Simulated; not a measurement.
## Molecular dynamics of Li₇Be₈H₂₄, charge -1

Input:

```yaml
accuracy: low
crystal:
  lattice:
    - [2.808464, 4.003861, 4.432048]
    - [2.808464, -4.003861, 4.432048]
    - [8.69878, 0.0, 0.0]
  atoms:
    - { symbol: Li, position: [0.165955, 0.584045, 0.125] }
    - { symbol: Li, position: [0.334045, 0.915955, 0.375] }
    - { symbol: Li, position: [0.775665, 0.974335, 0.125] }
    - { symbol: Be, position: [0.043072, 0.217735, 0.155133] }
    - { symbol: Be, position: [0.467735, 0.293072, 0.905133] }
    - { symbol: Be, position: [0.032265, 0.206928, 0.594867] }
    - { symbol: Be, position: [0.456928, 0.282265, 0.344867] }
    - { symbol: H, position: [0.986313, 0.174419, 0.033729] }
    - { symbol: H, position: [0.926141, 0.415456, 0.190189] }
    - { symbol: H, position: [0.424419, 0.236313, 0.783729] }
    - { symbol: H, position: [0.0085615, 0.0327595, 0.3353545] }
    - { symbol: H, position: [0.2827595, 0.2585615, 0.0853545] }
    - { symbol: H, position: [0.834544, 0.323859, 0.559811] }
    - { symbol: H, position: [0.665456, 0.176141, 0.940189] }
    - { symbol: H, position: [0.2172405, 0.2414385, 0.4146455] }
    - { symbol: H, position: [0.4914385, 0.4672405, 0.1646455] }
    - { symbol: H, position: [0.075581, 0.263687, 0.716271] }
    - { symbol: H, position: [0.573859, 0.084544, 0.309811] }
    - { symbol: H, position: [0.513687, 0.325581, 0.466271] }
    - { symbol: Li, position: [0.224335, 0.025665, 0.875] }
    - { symbol: Li, position: [0.665955, 0.084045, 0.625] }
    - { symbol: Li, position: [0.834045, 0.415955, 0.875] }
    - { symbol: Li, position: [0.275665, 0.474335, 0.625] }
    - { symbol: Be, position: [0.543072, 0.717735, 0.655133] }
    - { symbol: Be, position: [0.967735, 0.793072, 0.405133] }
    - { symbol: Be, position: [0.532265, 0.706928, 0.094867] }
    - { symbol: Be, position: [0.956928, 0.782265, 0.844867] }
    - { symbol: H, position: [0.486313, 0.674419, 0.533729] }
    - { symbol: H, position: [0.426141, 0.915456, 0.690189] }
    - { symbol: H, position: [0.924419, 0.736313, 0.283729] }
    - { symbol: H, position: [0.5085615, 0.5327595, 0.8353545] }
    - { symbol: H, position: [0.7827595, 0.7585615, 0.5853545] }
    - { symbol: H, position: [0.334544, 0.823859, 0.059811] }
    - { symbol: H, position: [0.165456, 0.676141, 0.440189] }
    - { symbol: H, position: [0.7172405, 0.7414385, 0.9146455] }
    - { symbol: H, position: [0.9914385, 0.9672405, 0.6646455] }
    - { symbol: H, position: [0.575581, 0.763687, 0.216271] }
    - { symbol: H, position: [0.073859, 0.584544, 0.809811] }
    - { symbol: H, position: [0.013687, 0.825581, 0.966271] }
total_charge: -1
basis:
  ecutwfc: 420.0
kpoints:
  mp_grid: { grid: [2, 2, 2] }
hamiltonian:
  xc: pbe
scf:
  occupations: { method: fermi_dirac, width: 0.05 }
  lower_state_search: "off"
md:
  timestep: 0.75
  n_steps: 150
  ensemble: nvt_langevin
  temperature: 1500.0
  initial_velocities: maxwell_boltzmann
  seed: 118543
  friction: 0.05
```

Launched with:

```bash
$ dft run input.yaml --threads 1 --pin off --max-ram 3072MiB --backend cpu --events-out ev --progress --plain --runs-dir out
```

It starts from an unrelaxed structure (largest force component 0.38 eV/Å).

Output, in part (step lines):

```
md step     0: t =     0.00 fs  T =  1461.5 K  F+E_penalty+E_count = -2560.64825909 eV  E_kin = 7.367820 eV  (6 SCF iters)
md step     1: t =     0.75 fs  T =  1358.9 K  F+E_penalty+E_count = -2560.47423064 eV  E_kin = 6.850323 eV  (6 SCF iters)
md step     2: t =     1.50 fs  T =  1353.3 K  F+E_penalty+E_count = -2560.07429452 eV  E_kin = 6.822015 eV  (6 SCF iters)
md step     3: t =     2.25 fs  T =  1309.6 K  F+E_penalty+E_count = -2559.52730358 eV  E_kin = 6.601740 eV  (6 SCF iters)
md step     4: t =     3.00 fs  T =  1151.6 K  F+E_penalty+E_count = -2558.94303108 eV  E_kin = 5.805369 eV  (6 SCF iters)
md step     5: t =     3.75 fs  T =  1144.7 K  F+E_penalty+E_count = -2558.38553490 eV  E_kin = 5.770562 eV  (5 SCF iters)
md step     6: t =     4.50 fs  T =  1071.8 K  F+E_penalty+E_count = -2557.87876888 eV  E_kin = 5.403236 eV  (5 SCF iters)
md step     7: t =     5.25 fs  T =  1059.2 K  F+E_penalty+E_count = -2557.41595011 eV  E_kin = 5.339682 eV  (5 SCF iters)
[... lines left out ...]
```

The steps, from the saved trajectory:

```
time (fs)  T (K)  potential energy less start (eV)
      0.0   1462                             0.000
      3.8   1145                             2.263
      7.5   1003                             4.146
     11.2    991                             4.879
     15.0    992                             5.036
     18.8   1193                             4.571
     22.5   1218                             5.087
     26.2   1466                             5.982
     30.0   1432                             6.920
     33.8   1333                             6.980
     37.5   1350                             7.277
     41.2   1067                             8.360
     45.0   1553                             6.399
     48.8   1475                             6.963
     52.5   1232                             6.971
     56.2   1256                             7.980
     60.0   1231                             7.356
     63.8   1385                             5.741
     67.5   1405                             5.976
     71.2   1373                             6.392
     75.0   1370                             5.803
     78.8   1450                             6.577
     82.5   1284                             7.278
     86.2   1726                             6.021
     90.0   1479                             7.122
     93.8   1374                             7.577
     97.5   1375                             7.586
    101.2   1615                             6.952
    105.0   1605                             7.313
    108.8   1852                             5.451
    112.5   1457                             7.055
```

All steps were run. A run of 0.11 ps of so small a system gives no equilibrium averages. Limits of this set-up: coarse k mesh, low accuracy level, charged cell in a uniform background, uncorrected.

Mean squared displacements from the first frame to the last, about the centre of mass: Li 0.37 Å², Be 0.38 Å², H 0.34 Å².

Last frame:

```xyz
39
Lattice="2.8085 4.0039 4.4320 2.8085 -4.0039 4.4320 8.6988 0.0000 0.0000" Properties=species:S:1:pos:R:3
Li 3.241 -1.535 3.193
Li 7.095 -2.539 6.043
Li 6.469 -0.320 7.977
Be 1.935 -0.944 1.257
Be 9.868 0.523 3.683
Be 6.178 -0.938 1.290
Be 5.043 0.850 4.227
H 3.560 3.697 5.185
H 4.674 1.448 5.621
H 8.691 0.816 3.556
H 2.954 0.031 0.396
H 1.700 -0.367 2.591
H 8.316 1.593 5.550
H 10.199 1.650 4.310
H 5.506 0.349 1.891
H 3.862 -0.073 4.720
H 7.468 -1.246 1.817
H 4.602 1.706 3.398
H 6.551 0.833 4.021
Li 8.337 1.231 1.226
Li 6.920 2.774 3.864
Li 11.779 0.981 5.652
Li 7.812 -0.607 3.475
Be 9.306 -0.952 5.939
Be 8.302 1.503 7.017
Be 4.770 -0.972 5.539
Be 12.566 0.429 7.960
H 8.089 -1.189 5.535
H 10.187 -1.770 6.354
H 7.062 1.052 6.842
H 9.964 -0.244 4.718
H 9.450 0.239 6.735
H 3.982 -2.062 4.912
H 5.568 -1.848 3.861
H 12.723 -0.116 6.631
H 11.788 -0.447 8.795
H 5.888 -1.146 5.883
H 9.507 -2.357 3.364
H 11.075 -3.769 4.031
```

The run took 10 min on 1 thread of Arm Neoverse V2, with other jobs on the host, peak memory 0.64 GiB.
